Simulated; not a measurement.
# Si3N4: relaxing cell and atoms and relaxing the atoms, part 2 of 2

The task, for Si3N4: 4 runs in a chain (relaxing cell and atoms and relaxing the atoms).

DFT LDA, scalar-relativistic, plane waves, PAW. Earlier steps stand in the parts before.

## 3. Relaxing the atoms

Input file input.yaml:

```yaml
crystal:
  lattice:
    - [7.8607, 0.0, 0.0]
    - [-3.93035, 6.8075659, 0.0]
    - [0.0, 0.0, 2.9139]
  atoms:
    - { symbol: Si, position: [0.768477, 0.174557, 0.25] }
    - { symbol: Si, position: [0.59392, 0.768477, 0.75] }
    - { symbol: Si, position: [0.825443, 0.59392, 0.25] }
    - { symbol: Si, position: [0.231523, 0.825443, 0.75] }
    - { symbol: Si, position: [0.40608, 0.231523, 0.25] }
    - { symbol: Si, position: [0.174557, 0.40608, 0.75] }
    - { symbol: "N", position: [0.0305, 0.33024, 0.25] }
    - { symbol: "N", position: [0.70026, 0.0305, 0.75] }
    - { symbol: "N", position: [0.66976, 0.70026, 0.25] }
    - { symbol: "N", position: [0.9695, 0.66976, 0.75] }
    - { symbol: "N", position: [0.29974, 0.9695, 0.25] }
    - { symbol: "N", position: [0.33024, 0.29974, 0.75] }
    - { symbol: "N", position: [0.6666666667, 0.3333333333, 0.25] }
    - { symbol: "N", position: [0.3333333333, 0.6666666667, 0.75] }
scf:
  occupations: { method: fixed }
output:
  forces: true
  stress: true
  eigenvalues: true
kpoints:
  mp_grid: { grid: [3, 3, 7] }
hamiltonian:
  xc: lda
relax:
  f_tol: 0.002
  max_steps: 60
```

Started as:

```console
> dft run input.yaml --threads 4 --pin off --max-ram 16384MiB --backend cpu --events-out ev --progress --plain --runs-dir out
```

The program printed, shortened:

```text
Warning: output.stress: scf.convergence.dr2_threshold = 4e-9 eV (the default of a walk held to its f_tol) is looser than the 1.4e-9 eV advised for a printed stress (1e-10 eV for each atom of the cell: 14). What an SCF threshold leaves in a stress goes as its square root, and in the free [...]
Warning: RAYON_NUM_THREADS=4 ignored (pool sized by the plan → 4); use --threads N
[...]
Pseudopotentials: kind: paw
Pseudopotential: Si, paw, valence charge 4, recommended cutoff 420 eV (normal), Si.paw
Pseudopotential: N, paw, valence charge 5, recommended cutoff 420 eV (normal), N.paw
Functional definition: SPW92
[...]
Crystal: 14 atoms, lattice volume = 155.929 Å³
Basis set: ecut = 420 eV, 3003 PW (Γ)
Bands: 46, of which v1, the nominal top of the filled ones, is band 32 counted from 1 (31 counted from 0)
Symmetry: 12 space group operations
Space group: P63/m (ITA 176), of the structure as read, at distance tolerance 5.4e-5 Å
k-points: 12 of 63
[...]
--- Relaxed structure (6 steps of the walk, 6 accepted, 0 SCFs on fresh bases) ---
  F+E_penalty+E_count = -6659.89418438 eV   max|allowed force component| = 2.466e-5 eV/Å
  atoms:
    - { symbol: Si, position: [0.7715843320501461, 0.17867279822008028, 0.25] }
    - { symbol: Si, position: [0.5929115338300659, 0.7715843320501462, 0.75] }
    - { symbol: Si, position: [0.8213272017799199, 0.5929115338300657, 0.25] }
    - { symbol: Si, position: [0.22841566794985385, 0.8213272017799198, 0.75] }
    - { symbol: Si, position: [0.40708846616993416, 0.2284156679498539, 0.25] }
    - { symbol: Si, position: [0.1786727982200802, 0.40708846616993405, 0.75] }
    - { symbol: N, position: [0.032502787585079795, 0.33118478556266395, 0.25] }
    - { symbol: N, position: [0.7013180020224159, 0.03250278758507986, 0.75] }
    - { symbol: N, position: [0.668815214437336, 0.7013180020224159, 0.25] }
    - { symbol: N, position: [0.9674972124149203, 0.668815214437336, 0.75] }
    - { symbol: N, position: [0.29868199797758405, 0.9674972124149201, 0.25] }
    - { symbol: N, position: [0.33118478556266395, 0.29868199797758405, 0.75] }
    - { symbol: N, position: [0.6666666666666667, 0.3333333333333333, 0.25] }
    - { symbol: N, position: [0.3333333333333333, 0.6666666666666667, 0.75] }
```

Wall time 6.2 s (4 threads of AMD EPYC 7R13 (Zen 3), shared host); peak memory 0.55 GiB.

Step by step:

```
step  E - E(step 1) (eV/cell)  largest force component (eV/Å)
   1                   0.0000                          0.4703
   2                  -0.0185                          0.2694
   3                  -0.0260                          0.0626
   4                  -0.0266                          0.0131
   5                  -0.0266                          0.0025
   6                  -0.0266                          0.0000
```

Step 1 is the start.

## 4. Relaxing the atoms

input.yaml: that of step 3 with these lines changed.

```diff
@@ -2,5 +2,5 @@
   lattice:
-    - [7.8607, 0.0, 0.0]
-    - [-3.93035, 6.8075659, 0.0]
-    - [0.0, 0.0, 2.9139]
+    - [7.7753, 0.0, 0.0]
+    - [-3.88765, 6.7336073, 0.0]
+    - [0.0, 0.0, 2.8993]
   atoms:
```

Started as:

```console
> dft run input.yaml --threads 4 --pin off --max-ram 16384MiB --backend cpu --events-out ev --progress --plain --runs-dir out
```

The program printed, shortened:

```text
Warning: output.stress: scf.convergence.dr2_threshold = 4e-9 eV (the default of a walk held to its f_tol) is looser than the 1.4e-9 eV advised for a printed stress (1e-10 eV for each atom of the cell: 14). What an SCF threshold leaves in a stress goes as its square root, and in the free [...]
Warning: RAYON_NUM_THREADS=4 ignored (pool sized by the plan → 4); use --threads N
[...]
[... 4 set-up lines as earlier in the session ...]
[...]
Crystal: 14 atoms, lattice volume = 151.795 Å³
Basis set: ecut = 420 eV, 2955 PW (Γ)
Bands: 46, of which v1, the nominal top of the filled ones, is band 32 counted from 1 (31 counted from 0)
[... 2 set-up lines as earlier in the session ...]
k-points: 12 of 63
[...]
  atoms:
    - { symbol: Si, position: [0.7704467692636949, 0.17745839675706696, 0.24999999999999997] }
    - { symbol: Si, position: [0.5929883725066282, 0.7704467692636952, 0.75] }
    - { symbol: Si, position: [0.822541603242933, 0.5929883725066281, 0.24999999999999997] }
    - { symbol: Si, position: [0.22955323073630482, 0.8225416032429329, 0.75] }
    - { symbol: Si, position: [0.4070116274933719, 0.22955323073630488, 0.24999999999999997] }
    - { symbol: Si, position: [0.17745839675706696, 0.4070116274933718, 0.75] }
    - { symbol: N, position: [0.03142078810608159, 0.33089318141511387, 0.24999999999999997] }
    - { symbol: N, position: [0.7005276066909677, 0.03142078810608165, 0.75] }
    - { symbol: N, position: [0.6691068185848859, 0.7005276066909675, 0.24999999999999997] }
    - { symbol: N, position: [0.9685792118939185, 0.6691068185848859, 0.75] }
    - { symbol: N, position: [0.29947239330903225, 0.968579211893918, 0.24999999999999997] }
    - { symbol: N, position: [0.3308931814151139, 0.2994723933090323, 0.75] }
    - { symbol: N, position: [0.6666666666666667, 0.33333333333333326, 0.24999999999999997] }
    - { symbol: N, position: [0.33333333333333326, 0.6666666666666666, 0.75] }
```

Run time: 6.1 s. Hardware: 4 threads of AMD EPYC 7R13 (Zen 3), shared host; peak memory 0.56 GiB.

Step by step:

```
step  energy from step 1 (eV/cell)  largest force component (eV/Å)
   1                        0.0000                          0.4262
   2                       -0.0115                          0.2550
   3                       -0.0183                          0.0317
   4                       -0.0184                          0.0209
   5                       -0.0184                          0.0030
   6                       -0.0184                          0.0000
```

Step 1 is the start.

## 5. Relaxing the atoms

input.yaml: that of step 4 with these lines changed.

```diff
@@ -2,5 +2,5 @@
   lattice:
-    - [7.7753, 0.0, 0.0]
-    - [-3.88765, 6.7336073, 0.0]
-    - [0.0, 0.0, 2.8993]
+    - [7.608, 0.0, 0.0]
+    - [-3.804, 6.5887213, 0.0]
+    - [0.0, 0.0, 2.911]
   atoms:
@@ -26,2 +26,6 @@
   eigenvalues: true
+  write_density: true
+  write_potential: true
+  elf: true
+  volumetric_format: npy
 kpoints:
```

Started as:

```console
> dft run input.yaml --threads 4 --pin off --max-ram 16384MiB --backend cpu --events-out ev --progress --plain --runs-dir out
```

The program printed, shortened:

```text
Warning: output.stress: scf.convergence.dr2_threshold = 4e-9 eV (the default of a walk held to its f_tol) is looser than the 1.4e-9 eV advised for a printed stress (1e-10 eV for each atom of the cell: 14). What an SCF threshold leaves in a stress goes as its square root, and in the free [...]
Warning: RAYON_NUM_THREADS=4 ignored (pool sized by the plan → 4); use --threads N
[...]
[... 4 set-up lines as earlier in the session ...]
[...]
Crystal: 14 atoms, lattice volume = 145.920 Å³
Basis set: ecut = 420 eV, 2859 PW (Γ)
Bands: 46, of which v1, the nominal top of the filled ones, is band 32 counted from 1 (31 counted from 0)
[... 2 set-up lines as earlier in the session ...]
k-points: 12 of 63
[...]
  F+E_penalty+E_count = -6660.68183861 eV   max|allowed force component| = 1.920e-3 eV/Å
  atoms:
    - { symbol: Si, position: [0.7684562824413392, 0.1746689983677213, 0.25] }
    - { symbol: Si, position: [0.5937872840736181, 0.7684562824413395, 0.7500000000000001] }
    - { symbol: Si, position: [0.8253310016322789, 0.5937872840736182, 0.25] }
    - { symbol: Si, position: [0.23154371755866077, 0.825331001632279, 0.7500000000000001] }
    - { symbol: Si, position: [0.40621271592638186, 0.23154371755866068, 0.25] }
    - { symbol: Si, position: [0.1746689983677213, 0.406212715926382, 0.7500000000000001] }
    - { symbol: N, position: [0.03057236126896054, 0.3303354417629121, 0.25] }
    - { symbol: N, position: [0.7002369195060484, 0.03057236126896051, 0.7500000000000001] }
    - { symbol: N, position: [0.669664558237088, 0.7002369195060485, 0.25] }
    - { symbol: N, position: [0.9694276387310397, 0.6696645582370881, 0.7500000000000001] }
    - { symbol: N, position: [0.29976308049395156, 0.9694276387310397, 0.25] }
    - { symbol: N, position: [0.330335441762912, 0.29976308049395156, 0.7500000000000001] }
    - { symbol: N, position: [0.6666666666666667, 0.33333333333333337, 0.25] }
    - { symbol: N, position: [0.3333333333333334, 0.666666666666667, 0.7500000000000001] }
```

Wall time 3.7 s (4 threads of AMD EPYC 7R13 (Zen 3), shared host); peak memory 0.55 GiB.

The steps of the relaxation:

| step | energy from step 1 (eV/cell) | largest force component (eV/Å) |
| --- | --- | --- |
| 1 | 0.0000 | 0.0376 |
| 2 | -0.0001 | 0.0189 |
| 3 | -0.0001 | 0.0019 |

Step 1 is the start.

Density in a lattice plane of the grid's cell (edges 7.61 and 7.61 Å, at 0.250 of the third edge), which holds Si and N.

Ten even steps from '0' (0.01 e/Å³) to '9' (3.68 e/Å³):
```
000013898310000000000000
000013653100000000000000
000012210000000000000000
000000000000000123210000
000000000000001478521000
000000000000013899421000
000000000000014885210000
000000000000012332100000
000000000000000111000000
000000000000000001110000
012110000000000013320000
366310000000001367420001
898310000000013799410014
995100000000125996310136
531000000000124543100235
100000000000111111000111
000000001110000000000000
000000012210000000000000
000000146420000000000000
000001599620000000000000
```
Columns run along the first of these edges and rows up along the second, over one cell in 24 and 20 even steps from the bottom left corner. Atoms in the plane (fractional): Si at (0.77, 0.17), Si at (0.83, 0.59), Si at (0.41, 0.23), N at (0.03, 0.33), N at (0.67, 0.70), N at (0.30, 0.97), N at (0.67, 0.33).

ELF in the same plane.

Ten even steps from '0' (0.00) to '9' (0.89):
```
001589516973000000000000
001588778730000000122200
000368875200000146776310
000134320000013688987310
100011000000037866897321
100000000000168505995122
200000000000388669961122
100000000001589999623122
000000000001467653121121
135421000000111136774210
688763100000001479995102
987874100111136778873137
515862001221389614873379
348830012211699438963798
898400122122798899723999
874100221112566785223899
530001234653223421212556
100002589985101111112211
000036999996201232221000
000379843896101121100000
```
Columns run along the first of these edges and rows up along the second, over one cell in 24 and 20 even steps from the bottom left corner. Atoms in the plane (fractional): Si at (0.77, 0.17), Si at (0.83, 0.59), Si at (0.41, 0.23), N at (0.03, 0.33), N at (0.67, 0.70), N at (0.30, 0.97), N at (0.67, 0.33).

Both are smooth fields of the valence electrons: close to the nuclei they are not physical.

Outside the cores ELF peaks at 0.90 on the N–Si line, 0.8 Å from N; 0.84 beside N, off the lines to its neighbours, 0.7 Å from N; 0.83 in the shell around N, 0.6 Å from N.

## 6. Summary of results

What follows sums up all 2 parts.

```
step  volume (Å³/atom)  pressure (GPa)  energy above the lowest (meV/atom)  gap on the mesh (eV)   time
   2             10.26             0.0                                 0.0                  4.23  7.9 s
   3             11.14           -17.5                                58.3                  4.03  6.2 s
   4             10.84           -12.4                                28.1                  4.19  6.1 s
   5             10.42            -3.9                                 2.1                  4.13  3.7 s
```

| quantity | value |
| --- | --- |
| relaxed cell, step 2 | a = 7.573 Å, b = 7.573 Å, c = 2.891 Å, α = 90.00°, β = 90.00°, γ = 120.00° |

**Reading.** The values hold for the settings typed; their convergence was not tested in this session.

These are semilocal Kohn-Sham gaps, which aren't the measured quantity. Such gaps usually fall short of the measured ones.
